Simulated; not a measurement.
# ThPtSi (ThSiPt-type): Hubbard U from linear response, part 4 of 4

Aim: compute U for the open shells of ThPtSi (ThSiPt-type) from the response of their occupations, under several protocols, and apply it.

DFT with U by linear response, scalar-relativistic, plane waves, PAW.

### Step 5. PBE, one shot, started from U = 0, 2×2×2 q-mesh, orthogonalised atomic projectors

input.yaml reads:

```yaml
crystal:
  lattice:
    - [-1.9976110143, 2.1014109203, 7.6581806406]
    - [1.9976110143, -2.1014109203, 7.6581806406]
    - [1.9976110143, 2.1014109203, -7.6581806406]
  atoms:
    - { symbol: Pt, position: [0.6937687064, 0.9437687064, 0.75] }
    - { symbol: Pt, position: [0.3062312936, 0.0562312936, 0.25] }
    - { symbol: Si, position: [0.5387849082, 0.7887849082, 0.75] }
    - { symbol: Si, position: [0.4612150918, 0.2112150918, 0.25] }
    - { symbol: Th, position: [0.1218425905, 0.3718425905, 0.75] }
    - { symbol: Th, position: [0.8781574095, 0.6281574095, 0.25] }
basis:
  ecutwfc: 420
  ecutrho_ratio: 4
kpoints:
  mp_grid: { grid: [8, 8, 8] }
hamiltonian:
  xc: pbe
  hubbard:
    sites: [{ species: Th, l: f, u_eff: linear-response }]
    lr: { qmesh: [2, 2, 2] }
    projectors: ortho-atomic
scf:
  occupations: { method: gaussian, width: 0.05 }
output:
  forces: true
  stress: true
  eigenvalues: true
  populations: true
  hubbard: { sites: [{ species: Th, l: f }] }
  dos: { projected: true, de: 0.02 }
  write_density: true
  write_potential: true
  elf: true
  volumetric_format: npy
```

Run with:

```
> dft run input.yaml --threads 8 --pin off --max-ram 12288MiB --backend cpu --events-out ev --progress --plain --runs-dir out
```

The log of the run:

```text
Warning: output.stress: scf.convergence.dr2_threshold = 1e-7 eV (the SCF's general default) is looser than the 6e-10 eV advised for a printed stress (1e-10 eV for each atom of the cell: 6). What an SCF threshold leaves in a stress goes as its square root, and in the free energy as the threshold itself, and one threshold admits the most on a small cell: of the crystals measured, under no hybrid functional and no lock of the moments, on runs that ended without the residual-converged pass, on stresses that held no estimate of that error, the worst erred by over 100 MPa in a component at 1e-7 eV an atom and by under 5 at 1e-10. Set scf.convergence.dr2_threshold to 6e-10 eV or tighter. The threshold is an SCF's pass mark: one that does not reach it within its budget of iterations ends unconverged, or closes short of it on a stop that the run arms, and scf.convergence.dr2_threshold's page says what that costs each kind of run
Warning: RAYON_NUM_THREADS=8 ignored (pool sized by the plan → 8); use --threads N
basis.fft_grid_basis auto: the FFT boxes are laid along the combinations [[1, -1, 0], [0, 1, 0], [0, 1, 1]] of the cell's own vectors, 5.799, 8.189 and 3.995 Å long. The dense box has 40×60×27 points. Along the cell's own vectors, as sized, it would have 60×60×60, 3.33 times as many. Of the 8 symmetry operations that the crystal satisfies within crystal.symmetry.tolerance (time reversal apart; of a slab, those that keep its plane) the dense box along the cell's own vectors carries 8, and the one as laid loses 6 of those. basis.fft_grid_basis: typed keeps the cell's own vectors: state it where this run's energies or levels are differenced outside the engine with another run's, or held beside a run that keeps those vectors. Those combinations have planes normal to reciprocal vector 3, as the cell's own vectors have. Each planar average written beside output.write_density, output.write_potential has a row for each plane of the box: 27. The volumetric files lie along those combinations, not along the cell's own vectors: a cube or XSF file states them, and fields.json those of NumPy files.
Engine: dft, aarch64-unknown-linux-gnu
Pseudopotentials: kind: paw
Pseudopotential: Pt, paw, valence charge 18, recommended cutoff 420 eV (normal), Pt.paw
Pseudopotential: Si, paw, valence charge 4, recommended cutoff 420 eV (normal), Si.paw
Pseudopotential: Th, paw, valence charge 12, recommended cutoff 420 eV (normal), Th.paw
Functional definition: PBE
  parameter kappa = 0.804
  parameter beta = 0.06672455060314922
  exchange = pbe_x(kappa = kappa, mu = beta*pi^2/3)
  correlation = pbe_c(beta = beta)
davidson cushion auto → on  (block headroom 7 < Hubbard manifold empty extent 14; pin scf.eigensolver.cushion to override)
LR-U cycle 1: input U_eff = [0.000, 0.000] eV
Crystal: 6 atoms, lattice volume = 128.590 Å³
Basis set: ecut = 420 eV, 2509 PW (Γ), FFT grids on a1−a2, a2, a2+a3, exchange–correlation on 80×120×54 points (8 copies of the dense FFT grid, shifted against one another)
Bands: 41, of which v1, the nominal top of the filled ones, is band 34 counted from 1 (33 counted from 0)
Symmetry: 8 space group operations
Space group: Imma (ITA 74), of the structure as read, at distance tolerance 5.0e-5 Å
k-points: 95 of 512
Non-local potential: Pt, projectors of the file, l = 0: 3, l = 1: 2, l = 2: 2, l = 3: 1
Non-local potential: Si, projectors of the file, l = 0: 2, l = 1: 2, l = 2: 2
Non-local potential: Th, projectors of the file, l = 0: 3, l = 1: 2, l = 2: 2, l = 3: 3
PAW form: soft (Blöchl's): semilocal exchange-correlation on the pseudo side does not see the compensation charge
PAW one-centre angular grid: Pt, 590 points (default); XC on 64 Gauss nodes
PAW one-centre angular grid: Si, 110 points (default); XC on 64 Gauss nodes
PAW one-centre angular grid: Th, 590 points (default); XC on 64 Gauss nodes
Initial density: superposition of atomic densities (chi_scale 0.1, normalization cell, long waves of neutral atoms under a Hubbard term (reshape's long-wave potential 0.13 eV rms, cloud 3.42 Å wide))
Initial wavefunctions: pseudopotential atomic-orbital guess
Functional: x = pbe(κ = 0.804, μ = 0.2195149727645171), c = pbe(β = 0.06672455060314922)
SCF iter   1: F=—  HF=-52812.466326 eV  |F-HF|=—  |Δ(HF+E_count)|=         —  Δρ=2.70e-1  dr2=3.26e2  ethr=1.00e-1  ⟨swp⟩=3.5  Hψ=12814  notcnv=0
preconditioner: auto → Kerker (q_TF=auto, 2.453 Å⁻¹)  [metal: Δε(μ)=0.008 eV  Ē_g=7.980 eV  σ=0.050 eV  W_gap=0.09  n_scr=32 (ndim 8)  ℏωp=22.7 eV  f_vac=0.000  D(μ)=9.34/eV (n_scr^D=112)]
SCF iter   2: F=—  HF=-52796.043313 eV  |F-HF|=—  |Δ(HF+E_count)|=    1.64e1  Δρ=1.07e-1  dr2=2.44e1  ethr=1.00e-1  ⟨swp⟩=5.0  Hψ=13087  notcnv=0
SCF iter   3: F=—  HF=-52792.195062 eV  |F-HF|=—  |Δ(HF+E_count)|=    3.85e0  Δρ=5.04e-2  dr2=6.97e0  ethr=3.60e-2  ⟨swp⟩=2.2  Hψ=8666  notcnv=0
SCF iter   4: F=—  HF=-52791.640911 eV  |F-HF|=—  |Δ(HF+E_count)|=   5.54e-1  Δρ=3.91e-2  dr2=5.47e0  ethr=1.02e-2  ⟨swp⟩=6.0  Hψ=12644  notcnv=0  defer=7
SCF iter   5: F=—  HF=-52791.149500 eV  |F-HF|=—  |Δ(HF+E_count)|=   4.91e-1  Δρ=1.82e-2  dr2=1.46e0  ethr=8.04e-3  ⟨swp⟩=2.1  Hψ=8658  notcnv=0  defer=3
SCF iter   6: F=—  HF=-52791.049047 eV  |F-HF|=—  |Δ(HF+E_count)|=   1.00e-1  Δρ=9.56e-3  dr2=3.83e-1  ethr=2.14e-3  ⟨swp⟩=2.9  Hψ=8781  notcnv=0  defer=7
iter 7 solved again at ethr=9.72e-6 eV; its pass at ethr=5.63e-4 eV (dr2=6.61e-3 eV) is discarded
SCF iter   7: F=—  HF=-52791.035129 eV  |F-HF|=—  |Δ(HF+E_count)|=   1.39e-2  Δρ=1.52e-3  dr2=5.40e-3  ethr=9.72e-6  ⟨swp⟩=4.5  Hψ=21944  notcnv=0  defer=2
eigensolver tolerance schedule: the retry pair's looser diagonalisation over-reported the residual by 0.22 of it (diagonalisation noise at 0.23 of the residual, at the tolerance the schedule requests for it); recorded, not acted on — ethr = c·dr2/N_el stays at c = 1.0e-1
SCF iter   8: F=—  HF=-52791.034478 eV  |F-HF|=—  |Δ(HF+E_count)|=   6.51e-4  Δρ=1.11e-3  dr2=4.24e-3  ethr=7.94e-6  ⟨swp⟩=3.1  Hψ=9283  notcnv=0  defer=3
SCF iter   9: F=—  HF=-52791.034042 eV  |F-HF|=—  |Δ(HF+E_count)|=   4.37e-4  Δρ=6.01e-4  dr2=1.44e-3  ethr=6.23e-6  ⟨swp⟩=2.0  Hψ=8016  notcnv=0  defer=1
[... 8 lines left out ...]
SCF 1 converged in 17 iterations: F = -52791.033911 eV  dr2 = 2.33e-12
LR-U reference ψ shed before the perturbed-orbit SCFs — 0.15 GiB of wavefunction and exchange-operator storage released
NSCF: frozen V_eff on 95 k-points
NSCF: frozen V_eff on 300 k-points
DFPT response loops at q = (0, 0, -0.5) (fractional): preconditioner auto → Kerker (q_TF=auto, 2.453 Å⁻¹) (partly filled bands, converged f_vac=0.000); β = 1.00, the filter's whole step (`scf.mixing.beta` (0.50) is not read by the response loops under this deck's `scf.mixing.preconditioner`; to damp them name `kerker` or `kerker_dos`, under which they read `scf.mixing.beta`, and type it under 1.00, their step now; both keys bind the ground state too); Broyden in place of MSR1
NSCF: frozen V_eff on 300 k-points
DFPT response loops at q = (0, -0.5, 0) (fractional): mixed as the last ones told, above
NSCF: frozen V_eff on 300 k-points
DFPT response loops at q = (0, -0.5, -0.5) (fractional): mixed as the last ones told, above
NSCF: frozen V_eff on 95 k-points
DFPT response loops at q = (0, 0, 0) (fractional): mixed as the last ones told, above
NSCF: frozen V_eff on 190 k-points
DFPT response loops at q = (-0.5, -0.5, -0.5) (fractional): mixed as the last ones told, above
LR-U cycle 1: largest |computed − input| of the U and V asked for = 1.9891 eV
LR-U result after 1 cycle(s), on the 2×2×2 q mesh at shift [0, 0, 0]:
  orbit [4, 5]: n₀ = 0.6550, χ₀ = -0.3317 eV⁻¹, χ = -0.1998 eV⁻¹, U = 1.989 eV (written back: yes)
  q = [0.0000, 0.0000, 0.0000], weight 0.1250: sites [4] shifted on 95 pairs of k-points with 41 bands, 5 passes, the loops' stops and last bands leave some 1.2e-4 eV⁻¹ in χ
  q = [0.0000, 0.0000, -0.5000], weight 0.2500: sites [4] shifted on 150 pairs of k-points with 41 bands, 4 passes, the loops' stops and last bands leave some 1.3e-4 eV⁻¹ in χ
  q = [0.0000, -0.5000, 0.0000], weight 0.2500: sites [4] shifted on 150 pairs of k-points with 41 bands, 4 passes, the loops' stops and last bands leave some 1.8e-4 eV⁻¹ in χ
  q = [0.0000, -0.5000, -0.5000], weight 0.2500: sites [4] shifted on 150 pairs of k-points with 41 bands, 4 passes, the loops' stops and last bands leave some 1.8e-4 eV⁻¹ in χ
  q = [-0.5000, -0.5000, -0.5000], weight 0.1250: sites [4] shifted on 95 pairs of k-points with 41 bands, 5 passes, the loops' stops and last bands leave some 1.8e-4 eV⁻¹ in χ
[... 1 line left out ...]
preconditioner: auto → Kerker (q_TF=auto, 2.453 Å⁻¹)  [metal: Δε(μ)=0.006 eV  Ē_g=8.500 eV  σ=0.050 eV  W_gap=0.07  n_scr=32 (ndim 8)  ℏωp=22.7 eV  f_vac=0.000  D(μ)=6.69/eV (n_scr^D=52)]
SCF iter   2: F=—  HF=-52792.711090 eV  |F-HF|=—  |Δ(HF+E_count)|=    1.65e1  Δρ=8.52e-2  dr2=1.46e1  ethr=3.10e-3  ⟨swp⟩=7.5  Hψ=17158  notcnv=0  defer=173
SCF iter   3: F=—  HF=-52790.599159 eV  |F-HF|=—  |Δ(HF+E_count)|=    2.11e0  Δρ=3.31e-2  dr2=3.62e0  ethr=3.10e-3  ⟨swp⟩=4.3  Hψ=9018  notcnv=0  defer=189
SCF iter   4: F=—  HF=-52790.168658 eV  |F-HF|=—  |Δ(HF+E_count)|=   4.31e-1  Δρ=2.11e-2  dr2=1.85e0  ethr=3.10e-3  ⟨swp⟩=5.3  Hψ=8841  notcnv=0  defer=197
SCF iter   5: F=—  HF=-52789.968120 eV  |F-HF|=—  |Δ(HF+E_count)|=   2.01e-1  Δρ=6.14e-3  dr2=2.26e-1  ethr=2.72e-3  ⟨swp⟩=2.5  Hψ=4826  notcnv=0  defer=200
SCF iter   6: F=—  HF=-52789.946455 eV  |F-HF|=—  |Δ(HF+E_count)|=   2.17e-2  Δρ=3.03e-3  dr2=3.70e-2  ethr=3.32e-4  ⟨swp⟩=3.5  Hψ=5169  notcnv=0  defer=199
SCF iter   7: F=—  HF=-52789.942476 eV  |F-HF|=—  |Δ(HF+E_count)|=   3.98e-3  Δρ=4.56e-4  dr2=1.47e-3  ethr=5.44e-5  ⟨swp⟩=3.0  Hψ=5583  notcnv=0  defer=196
SCF iter   8: F=—  HF=-52789.942281 eV  |F-HF|=—  |Δ(HF+E_count)|=   1.95e-4  Δρ=2.64e-4  dr2=2.09e-4  ethr=2.16e-6  ⟨swp⟩=2.2  Hψ=5240  notcnv=0  defer=196
SCF iter   9: F=—  HF=-52789.942253 eV  |F-HF|=—  |Δ(HF+E_count)|=   2.83e-5  Δρ=5.56e-5  dr2=1.92e-5  ethr=3.08e-7  ⟨swp⟩=2.0  Hψ=4933  notcnv=0  defer=196
SCF iter  10: F=—  HF=-52789.942260 eV  |F-HF|=—  |Δ(HF+E_count)|=   7.20e-6  Δρ=1.30e-5  dr2=4.19e-7  ethr=2.83e-8  ⟨swp⟩=2.3  Hψ=5441  notcnv=0  defer=196
SCF iter  11: F=-52789.942260 eV  HF=-52789.942260 eV  |F-HF|=2.80e-9  |Δ(HF+E_count)|=   5.63e-8  Δρ=1.30e-6  dr2=4.30e-9  ethr=1.47e-10  ⟨swp⟩=25.5  Hψ=38727  notcnv=0
SCF 2 converged in 11 iterations: F = -52789.942260 eV  dr2 = 4.30e-9
SCF converged after 11 iterations
Free energy (F): -52789.942260 eV
Harris-Foulkes:  -52789.942260 eV  (|F-HF|=2.80e-9)
Internal energy: -52789.939314 eV  (E = F + TS)
E sigma→0 (E₀):  -52789.940787 eV
Entropy (-TS):   -0.002946 eV (-0.491 meV/atom)
Fermi energy:    15.723887 eV
--- Per-component energies (eV) ---
  E_band       = -472.896846
  E_kinetic    = 1811.720489
  E_local      = -6425.945508  (includes V_loc(G=0)·N_el)
  E_nonlocal   = 760.101874
  E_hartree    = 2557.674192
  E_xc         = -1416.885317
  E_vxc        = -1060.871417  (∫ρ·V_xc dr)
  E_hubbard    = 0.953659  (on-site DFT+U / exact-exchange correction)
  E_vhub       = 0.915673  (the Hubbard potential's part of the band-sum identity)
  E_paw        = -44028.391230  (= ΣΔE_a)
  E_vpaw       = -674.170993  (= ΣTr[D̂ρ^β])
  E_aug_tail   = 0.000403  (compensation charges beyond the density's cutoff)
  E_ewald      = -6049.167877
  E_smearing   = -0.002946  (= −TS)
  E_closure    = -0.000000  (closes the sum)
  Σ components = -52789.942260   (vs F -52789.942260, Δ=0.00e0)
--- Forces (eV/Å), atoms counted from 1 ---
  atom   1  Pt    -0.00000000     0.00000000     0.09732156
  atom   2  Pt     0.00000000    -0.00000000    -0.09732156
  atom   3  Si    -0.00000000    -0.00000000     0.02163385
  atom   4  Si     0.00000000     0.00000000    -0.02163385
  atom   5  Th    -0.00000000    -0.00000000    -0.07417564
  atom   6  Th     0.00000000     0.00000000     0.07417564
  max |Σ_I F_I| component: 6.94e-18 eV/Å
--- Stress (GPa, compression-positive) ---
        1.667699       0.000000      -0.000000
        0.000000       1.785413      -0.000000
       -0.000000      -0.000000       0.214301
  P = ⅓ Tr σ = 1.2225 GPa (12.225 kbar)
--- Band table (eV; the first three rows and the last of 95) ---
  k-point 0: bands = ["-82.8623", "-82.8471", "-37.2154", "-37.1363", "-37.1105", "-37.0642", "-37.0354", "-36.9652", "-24.2793", "-24.2654", "-2.4785", "-2.1047", "-2.0797", "-2.0220", "-1.9363", "-1.8857", "4.8022", "8.3638", "9.6612", "10.8080", "10.9714", "11.0200", "11.4809", "11.6322", "11.7935", "12.0455", "12.2966", "12.7256", "12.7288", "13.1695", "13.7727", "14.4683", "14.9579", "15.3840", "16.5888", "17.2197", "17.2907", "17.3054", "17.7351", "18.1942", "18.2390"]
  k-point 1: bands = ["-82.8617", "-82.8476", "-37.2152", "-37.1546", "-37.0898", "-37.0636", "-37.0368", "-36.9679", "-24.2738", "-24.2610", "-2.4337", "-2.1764", "-2.1422", "-2.0464", "-1.9885", "-1.9807", "5.0928", "8.5505", "9.7822", "10.6362", "11.1168", "11.1890", "11.2645", "11.5514", "11.6711", "12.0890", "12.3038", "12.3332", "13.0138", "13.0142", "13.8348", "15.1394", "15.3270", "15.5468", "15.6651", "16.7042", "17.2084", "17.4417", "17.8243", "17.8779", "18.0430"]
  k-point 2: bands = ["-82.8600", "-82.8490", "-37.2144", "-37.1772", "-37.0617", "-37.0604", "-37.0409", "-36.9761", "-24.2613", "-24.2515", "-2.3534", "-2.3060", "-2.2673", "-2.2088", "-2.1539", "-2.0031", "5.6920", "8.4111", "10.0492", "10.5054", "10.8803", "11.2678", "11.4981", "11.5520", "11.9776", "12.2356", "12.4077", "12.4503", "12.7769", "13.0437", "13.8201", "14.3939", "14.8995", "15.9962", "16.3237", "16.5810", "17.0140", "17.1956", "17.7282", "17.9029", "18.1627"]
  k-point 94: bands = ["-82.8623", "-82.8472", "-37.2154", "-37.1363", "-37.1105", "-37.0642", "-37.0354", "-36.9652", "-24.2744", "-24.2704", "-2.3390", "-2.1823", "-2.1259", "-2.0578", "-1.9365", "-1.8852", "5.0151", "7.6159", "10.5054", "10.8562", "10.9058", "11.1433", "11.4001", "11.4869", "11.6679", "11.9376", "12.6565", "12.7134", "13.1191", "13.2149", "13.2308", "14.1072", "14.9030", "15.4825", "16.9483", "17.0661", "17.4559", "17.6806", "17.7709", "17.7752", "18.0620"]
Occupation matrices written to <dir>
--- Löwdin populations: 6 sites ---
  site symbol       q [e]
     0     Pt     17.7633
     1     Pt     17.7633
     2     Si      4.0103
     3     Si      4.0103
     4     Th     12.0344
     5     Th     12.0344
  spilling = 0.005647 (of n_electrons = 68.000000)
--- Occupation matrices: 2 shells (run DFT+U table (ortho-atomic); ε = 3.68e-4) ---
  Th4 f_5F: site group C2v (mm2)
  Th4 f_5F -      Tr n = 0.2493  λ = 0.022 0.026 0.028 0.037 0.041 0.044 0.051  [xz2 0.65 B1(1.00) | yz2 0.71 B2(1.00) | z3 0.95 A1(1.00) | x(x2-3y2) 0.65 B1(1.00) | z(x2-y2) 0.95 A1(1.00) | xyz 1.00 A2(1.00) | y(3x2-y2) 0.71 B2(1.00)]
  Th5 f_5F: site group C2v (mm2)
  Th5 f_5F -      Tr n = 0.2493  λ = 0.022 0.026 0.028 0.037 0.041 0.044 0.051  [xz2 0.65 B1(1.00) | yz2 0.71 B2(1.00) | z3 0.95 A1(1.00) | x(x2-3y2) 0.65 B1(1.00) | z(x2-y2) 0.95 A1(1.00) | xyz 1.00 A2(1.00) | y(3x2-y2) 0.71 B2(1.00)]
  Tr n, λ and their labels are of the run-group-symmetrised matrices; stabiliser: 16 of 16 elements of G0×{1,Θ} (closed), max defect 2.2e-16 at τ = 7.8e-5
```

Wall time 2.4 min (8 threads of Arm Neoverse V1, shared host); peak memory 2.4 GiB.

In short: volume 21.432 Å³/atom, pressure 1.22 GPa, metallic.

U = χ0⁻¹ − χ⁻¹ is taken from the full response matrices; their on-site elements and the result:

| shell on atoms | occupation in the state that responds | χ0 (1/eV) | χ (1/eV) | U (eV) |
| --- | --- | --- | --- | --- |
| Th 5, 6 | 0.65 | -0.332 | -0.2 | 1.99 |

The density of states, summed over windows 1 eV wide (Fermi level at zero):

| from | to | total | Pt 5d | Th 6d | Si 3p | Th 5f |
| --- | --- | --- | --- | --- | --- | --- |
| -7 | -6 | 0.39 | 0.07 | 0.04 | 0.09 | 0.01 |
| -6 | -5 | 3.55 | 1.34 | 0.51 | 0.81 | 0.04 |
| -5 | -4 | 7.62 | 5.31 | 0.78 | 0.76 | 0.10 |
| -4 | -3 | 7.00 | 4.44 | 0.94 | 0.93 | 0.12 |
| -3 | -2 | 6.82 | 4.48 | 0.75 | 0.89 | 0.18 |
| -2 | -1 | 3.04 | 1.01 | 0.82 | 0.63 | 0.14 |
| -1 | 0 | 3.69 | 0.78 | 1.39 | 0.62 | 0.32 |
| 0 | 1 | 3.95 | 0.44 | 1.97 | 0.43 | 0.56 |

The projection uses the shells of the potentials' files: it has no valence p orbitals on Pt, so such weight is missing from the shares.

### Step 6. The protocols side by side

This closing draws on all 4 parts.

| protocol | U (eV) | gap with that U (eV) | pressure (GPa) | wall time | CPU time |
| --- | --- | --- | --- | --- | --- |
| PBE, one shot, started from U = 0, 2×2×2 q-mesh, all-electron orthogonalised atomic projectors | 2.15 on Th | metal | 1.2 | 2.6 min | 20 min |
| PBE, self-consistent, started from U = 0, 2×2×2 q-mesh, all-electron orthogonalised atomic projectors | 1.92 on Th | metal | 1.1 | 10 min | 79 min |
| r²SCAN, one shot, started from U = 0, 2×2×2 q-mesh, all-electron orthogonalised atomic projectors | 2.15 on Th | metal | 0.3 | 5.4 min | 43 min |
| PBE, one shot, started from U = 0, 2×2×2 q-mesh, orthogonalised atomic projectors | 1.99 on Th | metal | 1.2 | 2.4 min | 19 min |

U on the Th atoms ranges from 1.9 to 2.2 eV over these protocols, so it is stable against them. The base state had no gap (PBE); with the computed U the gap is zero in every run. Spin–orbit coupling is left out, though the cell holds Th; in elements this heavy it can shift levels and gaps by tenths of an eV.
